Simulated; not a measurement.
# TaO3: symmetry broken, then relaxed, part 3 of 4

The task, for TaO3: disturb the structure and relax it again.

DFT r2SCAN, scalar-relativistic, plane waves, PAW. The steps go on from the part before.

## Step 5: The reference: the undisturbed cell on the scan's mesh

Input file input.yaml:

```yaml
crystal:
  lattice:
    - [3.9276404729, 0.0, 0.0]
    - [0.0, 3.9276404729, 0.0]
    - [0.0, 0.0, 3.9276404729]
  atoms:
    - { symbol: Ta, position: [0.5, 0.5, 0.5] }
    - { symbol: O, position: [0.0, 0.5, 0.5], spin: 0.38 }
    - { symbol: O, position: [0.5, 0.5, 0.0], spin: 0.38 }
    - { symbol: O, position: [0.5, 0.0, 0.5], spin: 0.38 }
basis:
  ecutwfc: 500
kpoints:
  mp_grid: { grid: [8, 8, 8] }
hamiltonian:
  xc: r2scan
scf:
  occupations: { method: gaussian, width: 0.15 }
output:
  forces: true
  stress: true
  eigenvalues: true
  populations: true
  write_density: true
  write_potential: true
  elf: true
  volumetric_format: npy
magnetization:
  spin_polarized: true
```

Command:

```console
> dft run input.yaml --threads 2 --pin off --max-ram 5120MiB --backend cpu --events-out ev --progress --plain --runs-dir out
```

The log of the run:

```text
Warning: RAYON_NUM_THREADS=2 ignored (pool sized by the plan → 2); use --threads N
Engine: dft, x86_64-unknown-linux-gnu
Pseudopotentials: kind: paw
Pseudopotential: Ta, paw, valence charge 13, recommended cutoff 500 eV (meta_gga), Ta.paw
Pseudopotential: O, paw, valence charge 6, recommended cutoff 500 eV (meta_gga), O.paw
Functional definition: r2SCAN
  parameter k0 = 0.174
  parameter k1 = 0.065
  parameter a1 = 4.9479
  exchange = r2scan_x(k0 = k0, k1 = k1, a1 = a1)
  correlation = r2scan_c
Crystal: 4 atoms, lattice volume = 60.589 Å³
Basis set: ecut = 500 eV, 1551 PW (Γ), exchange–correlation on 120×120×120 points (64 copies of the dense FFT grid, shifted against one another)
Bands: 21, of which v1, the nominal top of the filled ones, is band 16 counted from 1 (15 counted from 0)
Symmetry: 48 space group operations
Space group: Pm-3m (ITA 221), of the structure as read, at distance tolerance 3.9e-5 Å
Magnetic group: BNS 221.92 (UNI 1594), of the structure as read, at distance tolerance 3.9e-5 Å
k-points: 35 of 512
Non-local potential: Ta, projectors of the file, l = 0: 3, l = 1: 2, l = 2: 2, l = 3: 1
Non-local potential: O, projectors of the file, l = 0: 2, l = 1: 2, l = 2: 1
PAW form: soft (Blöchl's): semilocal exchange-correlation on the pseudo side does not see the compensation charge
PAW frozen core: Ta, regenerated for the run's functional (the file was generated under x = pbe(κ = 0.804, μ = 0.2195149727645171), c = pbe(β = 0.06672455060314922))
PAW frozen core: O, regenerated for the run's functional (the file was generated under x = pbe(κ = 0.804, μ = 0.2195149727645171), c = pbe(β = 0.06672455060314922))
PAW one-centre angular grid: Ta, 590 points (default); XC on 160 Gauss nodes
PAW one-centre angular grid: O, 302 points (default); XC on 160 Gauss nodes
Initial density: superposition of atomic densities (chi_scale 0.1, normalization cell, long waves kept (reshape's long-wave potential 0.00 eV rms))
Starting moments: Σ|m| = 1.14 μB on 3 of 4 sites
Initial wavefunctions: pseudopotential atomic-orbital guess
Functional: x = r2scan, c = r2scan; τ floored in thin density (d = 2e-4 eV/Å³)
SCF iter   1: F=—  HF=-11645.938509 eV  |F-HF|=—  |Δ(HF+E_count)|=         —  Δρ=3.94e-2 (↑2.45e-2 ↓3.94e-2)  dr2=2.15e0  dr2_τ=5.33e-2  dr2_m=6.34e-2  M=0.933 μB ∫|m|=1.185 μB  β_m=1.00  ethr=3.10e-3  ⟨swp⟩=5.1  Hψ=7046  notcnv=0
Mixer restart at iter 1: flushing history
preconditioner: auto → Kerker (q_TF=auto, 2.440 Å⁻¹)  [metal: Δε(μ)=0.044 eV  Ē_g=12.526 eV  σ=0.150 eV  W_gap=0.17  n_scr=18 (ndim 8)  ℏωp=22.9 eV  f_vac=0.126  D(μ)=1.99/eV (n_scr^D=18)]
spin=Collinear: Kerker preconditioning applied to the charge; magnetization (m = ρ↑ − ρ↓) channel mixes plain (no charge-response kernel on spin).
SCF iter   2: F=—  HF=-11647.686980 eV  |F-HF|=—  |Δ(HF+E_count)|=    1.75e0  Δρ=2.28e-2 (↑2.14e-2 ↓2.28e-2)  dr2=9.67e-1  dr2_τ=6.59e-3  dr2_m=9.84e-3  M=0.995 μB ∫|m|=1.326 μB  β_m=1.00  ethr=3.10e-3  ⟨swp⟩=2.0  Hψ=2306  notcnv=0  defer=73  κ⁻¹=1.0e0(r=1)
SCF iter   3: F=—  HF=-11650.109635 eV  |F-HF|=—  |Δ(HF+E_count)|=    2.42e0  Δρ=1.51e-2 (↑1.49e-2 ↓1.51e-2)  dr2=5.12e-1  dr2_τ=2.74e-3  dr2_m=2.75e-4  M=1.000 μB ∫|m|=1.371 μB  β_m=1.00  ethr=3.10e-3  ⟨swp⟩=1.6  Hψ=1550  notcnv=0  defer=73  κ⁻¹=6.7e-2(r=2)
SCF iter   4: F=—  HF=-11651.657877 eV  |F-HF|=—  |Δ(HF+E_count)|=    1.55e0  Δρ=8.93e-3 (↑8.93e-3 ↓8.48e-3)  dr2=1.96e-1  dr2_τ=8.71e-4  dr2_m=3.09e-4  M=1.000 μB ∫|m|=1.327 μB  β_m=1.00  ethr=1.65e-3  ⟨swp⟩=2.4  Hψ=2713  notcnv=0  defer=73  κ⁻¹=2.8e-2(r=3)
SCF iter   5: F=—  HF=-11651.840671 eV  |F-HF|=—  |Δ(HF+E_count)|=         —  Δρ=5.52e-3 (↑5.52e-3 ↓5.29e-3)  dr2=4.19e-2  dr2_τ=8.22e-4  dr2_m=7.61e-4  M=1.000 μB ∫|m|=1.291 μB  β_m=1.00  ethr=6.32e-4  ⟨swp⟩=2.0  Hψ=2545  notcnv=0  defer=73
Mixer restart at iter 5: flushing history
SCF iter   6: F=—  HF=-11651.850227 eV  |F-HF|=—  |Δ(HF+E_count)|=   9.56e-3  Δρ=4.03e-3 (↑3.95e-3 ↓4.03e-3)  dr2=2.76e-2  dr2_τ=4.71e-4  dr2_m=6.60e-5  M=1.000 μB ∫|m|=1.305 μB  β_m=1.00  ethr=1.35e-4  ⟨swp⟩=1.0  Hψ=1575  notcnv=0  defer=72  κ⁻¹=1.0e0(r=1)
SCF iter   7: F=—  HF=-11651.865305 eV  |F-HF|=—  |Δ(HF+E_count)|=   1.51e-2  Δρ=1.15e-3 (↑1.15e-3 ↓1.10e-3)  dr2=7.03e-3  dr2_τ=3.04e-5  dr2_m=1.06e-4  M=1.000 μB ∫|m|=1.323 μB  β_m=1.00  ethr=8.90e-5  ⟨swp⟩=1.5  Hψ=1546  notcnv=0  defer=72  κ⁻¹=1.2e-2(r=2)
SCF iter   8: F=—  HF=-11651.867318 eV  |F-HF|=—  |Δ(HF+E_count)|=   2.01e-3  Δρ=8.73e-4 (↑7.81e-4 ↓8.73e-4)  dr2=3.67e-3  dr2_τ=1.21e-5  dr2_m=8.88e-6  M=1.000 μB ∫|m|=1.313 μB  β_m=1.00  ethr=2.27e-5  ⟨swp⟩=1.0  Hψ=1494  notcnv=0  defer=72  κ⁻¹=3.4e-3(r=3)
SCF iter   9: F=—  HF=-11651.868528 eV  |F-HF|=—  |Δ(HF+E_count)|=   1.21e-3  Δρ=4.46e-4 (↑3.92e-4 ↓4.46e-4)  dr2=2.74e-4  dr2_τ=1.12e-5  dr2_m=4.95e-5  M=1.000 μB ∫|m|=1.308 μB  β_m=1.00  ethr=1.18e-5  ⟨swp⟩=2.1  Hψ=2232  notcnv=0  defer=72  κ⁻¹=1.3e-3(r=4)
SCF iter  10: F=—  HF=-11651.868951 eV  |F-HF|=—  |Δ(HF+E_count)|=   4.23e-4  Δρ=2.53e-4 (↑2.29e-4 ↓2.53e-4)  dr2=5.63e-5  dr2_τ=3.69e-6  dr2_m=3.94e-6  M=1.000 μB ∫|m|=1.312 μB  β_m=1.00  ethr=8.84e-7  ⟨swp⟩=2.0  Hψ=2168  notcnv=0  defer=71  κ⁻¹=1.3e-3(r=5)
SCF iter  11: F=—  HF=-11651.869074 eV  |F-HF|=—  |Δ(HF+E_count)|=   1.23e-4  Δρ=1.47e-4 (↑1.43e-4 ↓1.47e-4)  dr2=2.20e-5  dr2_τ=1.26e-6  dr2_m=4.13e-7  M=1.000 μB ∫|m|=1.313 μB  β_m=1.00  ethr=1.82e-7  ⟨swp⟩=2.1  Hψ=2042  notcnv=0  defer=71  κ⁻¹=2.1e-4(r=6)
SCF iter  12: F=—  HF=-11651.869143 eV  |F-HF|=—  |Δ(HF+E_count)|=   6.90e-5  Δρ=5.11e-5 (↑5.11e-5 ↓5.05e-5)  dr2=3.64e-6  dr2_τ=1.25e-7  dr2_m=2.85e-8  M=1.000 μB ∫|m|=1.312 μB  β_m=1.00  ethr=7.08e-8  ⟨swp⟩=2.1  Hψ=2415  notcnv=0  defer=71  κ⁻¹=6.3e-5(r=7)
SCF iter  13: F=—  HF=-11651.869156 eV  |F-HF|=—  |Δ(HF+E_count)|=   1.29e-5  Δρ=2.29e-5 (↑2.29e-5 ↓2.05e-5)  dr2=4.70e-7  dr2_τ=1.53e-8  dr2_m=6.06e-9  M=1.000 μB ∫|m|=1.312 μB  β_m=1.00  ethr=1.17e-8  ⟨swp⟩=2.4  Hψ=2577  notcnv=0  defer=71  κ⁻¹=1.5e-5(r=8)
SCF iter  14: F=—  HF=-11651.869157 eV  |F-HF|=—  |Δ(HF+E_count)|=   1.00e-6  Δρ=1.02e-5 (↑9.88e-6 ↓1.02e-5)  dr2=1.28e-7  dr2_τ=3.98e-9  dr2_m=4.30e-10  M=1.000 μB ∫|m|=1.312 μB  β_m=1.00  ethr=1.52e-9  ⟨swp⟩=2.1  Hψ=2076  notcnv=0  defer=71  κ⁻¹=1.1e-6(r=8)
SCF iter  15: F=—  HF=-11651.869157 eV  |F-HF|=—  |Δ(HF+E_count)|=   6.85e-7  Δρ=4.89e-6 (↑4.89e-6 ↓4.61e-6)  dr2=3.74e-8  dr2_τ=9.46e-10  dr2_m=6.93e-10  M=1.000 μB ∫|m|=1.312 μB  β_m=1.00  ethr=4.14e-10  ⟨swp⟩=2.3  Hψ=2362  notcnv=0  defer=71  κ⁻¹=3.1e-6(r=8)
SCF iter  16: F=-11651.869158 eV  HF=-11651.869158 eV  |F-HF|=1.38e-8  |Δ(HF+E_count)|=   2.46e-7  Δρ=1.39e-6 (↑1.07e-6 ↓1.39e-6)  dr2=1.83e-9  dr2_τ=5.90e-11  dr2_m=1.65e-10  M=1.000 μB ∫|m|=1.312 μB  ethr=1.21e-10  ⟨swp⟩=11.8  Hψ=9883  notcnv=0
SCF 1 converged in 16 iterations: F = -11651.869158 eV  dr2 = 1.83e-9
this state was not tested for a lower state beside it, because the mixer in use, unlike msr1, does not test its closes by its own steps (another_mixer; see scf.mixing.algorithm and scf.lower_state_search)
SCF converged after 16 iterations
Magnetization: 1.0000 μB (16.0000 up, 15.0000 down)
Absolute magnetization: 1.3125 μB (∫|ρ↑−ρ↓|, with the PAW one-centre terms)
Spin contamination: 0.0150 ħ² per cell (⟨S²⟩ above its minimum at these occupations)
Per-site moments (μB) at R_I (Å): [(-0.057906708120832415, 0.810075847535625), (0.3485058739255449, 0.810075847535625), (0.34850587392554494, 0.810075847535625), (0.348505873925545, 0.810075847535625)]
Free energy (F): -11651.869158 eV
Harris-Foulkes:  -11651.869158 eV  (|F-HF|=1.38e-8)
Internal energy: -11651.851816 eV  (E = F + TS)
E sigma→0 (E₀):  -11651.860487 eV
Entropy (-TS):   -0.017342 eV (-4.335 meV/atom)
Fermi energy:    4.072061 eV
--- Per-component energies (eV) ---
  E_band       = -370.898663
  E_kinetic    = 886.352410
  E_local      = -2553.796177  (includes V_loc(G=0)·N_el)
  E_nonlocal   = 157.336938
  E_hartree    = 935.938978
  E_xc         = -420.675506
  E_vxc        = -533.922095  (∫ρ·V_xc dr)
  E_paw        = -8902.504002  (= ΣΔE_a)
  E_vpaw       = -230.613840  (= ΣTr[D̂ρ^β])
  E_aug_tail   = 0.002937  (compensation charges beyond the density's cutoff)
  E_vtau       = 31.862325  (kinetic-family band-sum trace: ∫τ·v_τ [+ j·A + Jᵃ·Aᵃ] dr)
  E_ewald      = -1753.655291
  E_core_change = -0.852103  (= ΣΔE_core)
  E_smearing   = -0.017342  (= −TS)
  E_closure    = 0.000000  (closes the sum)
  Σ components = -11651.869158   (vs F -11651.869158, Δ=0.00e0)
--- Forces (eV/Å), atoms counted from 1 ---
  atom   1  Ta     0.00000000     0.00000000     0.00000000
  atom   2  O      0.00000000    -0.00000000    -0.00000000
  atom   3  O     -0.00000000    -0.00000000    -0.00000000
  atom   4  O     -0.00000000    -0.00000000     0.00000000
  max |Σ_I F_I| component: 3.58e-29 eV/Å
--- Stress (GPa, compression-positive) ---
       -0.059349       0.000000       0.000000
       -0.000000      -0.059349       0.000000
        0.000000       0.000000      -0.059349
  P = ⅓ Tr σ = -0.0593 GPa (-0.593 kbar)
--- Band table (eV; the first three rows and the last of 70) ---
  k-point 0 ↑: bands = ["-64.8418", "-30.6716", "-30.6716", "-30.6716", "-14.9176", "-14.2893", "-14.2893", "1.3333", "1.3333", "1.3333", "2.6833", "2.6833", "2.6833", "3.0511", "3.0511", "3.0511", "7.4668", "7.4668", "7.4668", "11.2007", "11.9309"]
  k-point 1 ↑: bands = ["-64.8417", "-30.6908", "-30.6710", "-30.6710", "-14.8530", "-14.2870", "-14.1844", "1.0226", "1.3288", "1.3288", "2.5198", "2.5198", "2.5805", "2.6493", "2.9990", "2.9990", "7.4766", "7.8634", "7.8634", "11.4371", "11.9349"]
  k-point 2 ↑: bands = ["-64.8415", "-30.7364", "-30.6694", "-30.6694", "-14.7559", "-14.2817", "-13.8460", "-0.0304", "1.3083", "1.3083", "2.0060", "2.1374", "2.1374", "2.5683", "2.9663", "2.9663", "7.5003", "8.7549", "8.7549", "11.9441", "12.0479"]
  k-point 34 ↓: bands = ["-64.9087", "-30.8811", "-30.8811", "-30.8811", "-12.3877", "-12.3877", "-12.3877", "-1.5691", "-1.5691", "-1.2907", "0.0983", "0.0983", "0.0983", "4.7752", "4.7752", "4.7752", "11.7383", "11.7383", "11.7383", "13.7205", "18.2884"]
--- Löwdin populations: 4 sites ---
  site symbol       q [e]    m [muB]
     0     Ta     11.1300    -0.1911
     1      O      6.5799     0.4009
     2      O      6.5799     0.4009
     3      O      6.5799     0.4009
  spilling = 0.004202 (of n_electrons = 31.000000)
```

Wall time 6.8 s (2 threads of Intel Xeon Platinum 8488C (Sapphire Rapids), shared host); peak memory 0.53 GiB.

Per atom:

| atom | moment in the atom's sphere (μB) | Löwdin electrons |
| --- | --- | --- |
| Ta1 | -0.06 | 11.13 |
| O2 | 0.35 | 6.58 |
| O3 | 0.35 | 6.58 |
| O4 | 0.35 | 6.58 |

Density in a lattice plane of the grid's cell (edges 3.93 and 3.93 Å, at 0.500 of the third edge), which holds Ta and O.

Ten even steps from '0' (0.01 e/Å³) to '9' (7.62 e/Å³):
```
000000001368986310000000
000000001235653210000000
000000000112321100000000
000000000011111000000000
000000000001110000000000
000000000112221100000000
221100001234443210000112
553210012455655421001235
886321113555555531112368
997421123554345532112479
886321113555555531112368
553210012455655421001235
221100001234443210000112
000000000112221100000000
000000000001110000000000
000000000011111000000000
000000000112321100000000
000000001235653210000000
000000001368986310000000
000000001469996410000000
```
Columns run along the first of these edges and rows up along the second, over one cell in 24 and 20 even steps from the bottom left corner. Atoms in the plane (fractional): Ta at (0.50, 0.50), O at (0.00, 0.50), O at (0.50, 0.00).

ELF in the same plane.

Ten even steps from ' ' (0.00) to '@' (0.85):
```
        ..==**%%@@@@%%**++**%%@@@@%%**==..      
        ..::++%%@@@@@@@@%%@@@@@@@@%%++::..      
..        ..--**%%@@@@@@@@@@@@@@%%**--..        
==--::..    ..::==++**********++==::..    ..::--
####**==::..  ........::::::........  ..::==**##
@@%%%%##++::......--==++++++==--......::++##%%%%
@@@@@@@@##==..::==##%%%%%%%%%%##==::..==##@@@@@@
%%%%@@@@%%++..--**%%%%##**##%%%%**--..++%%@@@@%%
==**%%@@%%++::==##%%**--..--**%%##==::++%%@@%%**
::==##@@%%**::++####==..  ..==####++::**%%@@##==
==**%%@@%%++::==##%%**--..--**%%##==::++%%@@%%**
%%%%@@@@%%++..--**%%%%##**##%%%%**--..++%%@@@@%%
@@@@@@@@##==..::==##%%%%%%%%%%##==::..==##@@@@@@
@@%%%%##++::......--==++++++==--......::++##%%%%
####**==::..  ........::::::........  ..::==**##
==--::..    ..::==++**********++==::..    ..::--
..        ..--**%%@@@@@@@@@@@@@@%%**--..        
        ..::++%%@@@@@@@@%%@@@@@@@@%%++::..      
        ..==**%%@@@@%%**++**%%@@@@%%**==..      
        ::==##%%@@%%##==::==##%%@@%%##==::      
```
Columns run along the first of these edges and rows up along the second, over one cell in 24 and 20 even steps from the bottom left corner. Atoms in the plane (fractional): Ta at (0.50, 0.50), O at (0.00, 0.50), O at (0.50, 0.00).

Both are smooth fields of the valence electrons: close to the nuclei they are not physical.

Spin density (up less down) in a lattice plane of the grid's cell (edges 3.93 and 3.93 Å, at 0.500 of the third edge), which holds Ta and O.

Ten even steps from '0' (-0.02 e/Å³) to '9' (0.64 e/Å³):
```
000000012355455321000000
000000001121012110000000
000000000000000000000000
000000000000000000000000
000000000000000000000000
110000000000000000000001
321000000000000000000012
753100000000000000000135
963100000000000000000136
841000000000000000000014
963100000000000000000136
753100000000000000000135
321000000000000000000012
110000000000000000000001
000000000000000000000000
000000000000000000000000
000000000000000000000000
000000001121012110000000
000000012355455321000000
000000012589898521000000
```
Columns run along the first of these edges and rows up along the second, over one cell in 24 and 20 even steps from the bottom left corner. Atoms in the plane (fractional): Ta at (0.50, 0.50), O at (0.00, 0.50), O at (0.50, 0.00).

The highest ELF values outside the cores: 0.85 in the shell around O, 0.6 Å from O.

Reference values: F = -11651.8692 eV; pressure -0.06 GPa; largest force 0.000 eV/Å; gap on the mesh none (metal).

## Step 6: Breaking the symmetry

All atoms moved at random, sigma 0.02 Å a component. Displacements in the unstrained cell, with the mean shift removed:

| atom | ux (Å) | uy (Å) | uz (Å) |
| --- | --- | --- | --- |
| Ta1 | -0.055 | -0.006 | 0.024 |
| O2 | 0.017 | 0.009 | -0.007 |
| O3 | 0.019 | -0.025 | -0.022 |
| O4 | 0.019 | 0.022 | 0.006 |

## Step 7: The disturbed cell, one point

Input file input.yaml:

```yaml
crystal:
  lattice:
    - [3.9276404729, 0.0, 0.0]
    - [0.0, 3.9276404729, 0.0]
    - [0.0, 0.0, 3.9276404729]
  atoms:
    - { symbol: Ta, position: [0.4860879903, 0.4985042688, 0.5060664656] }
    - { symbol: O, position: [0.0043653862, 0.502394026, 0.4981002914], spin: 0.38 }
    - { symbol: O, position: [0.5048206637, 0.4935714232, -0.0056393987], spin: 0.38 }
    - { symbol: O, position: [0.5047259598, 0.005530282, 0.5014726417], spin: 0.38 }
basis:
  ecutwfc: 500
kpoints:
  mp_grid: { grid: [8, 8, 8] }
hamiltonian:
  xc: r2scan
scf:
  occupations: { method: gaussian, width: 0.15 }
output:
  forces: true
  stress: true
  eigenvalues: true
  populations: true
magnetization:
  spin_polarized: true
```

Command:

```console
> dft run input.yaml --threads 2 --pin off --max-ram 5120MiB --backend cpu --events-out ev --progress --plain --runs-dir out
```

The log of the run (excerpt; [...] marks lines left out):

```text
Warning: RAYON_NUM_THREADS=2 ignored (pool sized by the plan → 2); use --threads N
[...]
[... 4 set-up lines as earlier in the session ...]
[...]
Crystal: 4 atoms, lattice volume = 60.589 Å³
[...]
--- Band table (eV; the first three rows and the last of 520) ---
  k-point 0 ↑: bands = ["-64.7848", "-30.6469", "-30.6320", "-30.6259", "-14.9130", "-14.2895", "-14.2697", "1.3273", "1.3307", "1.3551", "2.6153", "2.6268", "2.6624", "2.9582", "2.9671", "3.0041", "7.5294", "7.6406", "7.6735", "11.1830", "11.9881"]
[...]
--- Löwdin populations: 4 sites ---
  site symbol       q [e]    m [muB]
     0     Ta     11.1375    -0.1898
     1      O      6.5765     0.3880
     2      O      6.5773     0.4041
     3      O      6.5782     0.4091
  spilling = 0.004211 (of n_electrons = 31.000000)
```

Wall time 73 s (2 threads of Intel Xeon Platinum 8488C (Sapphire Rapids), shared host); peak memory 1.1 GiB.

Per atom:

| atom | moment in the atom's sphere (μB) | Löwdin electrons |
| --- | --- | --- |
| Ta1 | -0.05 | 11.14 |
| O2 | 0.33 | 6.58 |
| O3 | 0.35 | 6.58 |
| O4 | 0.35 | 6.58 |

(Part 3 of 4 ends here.)
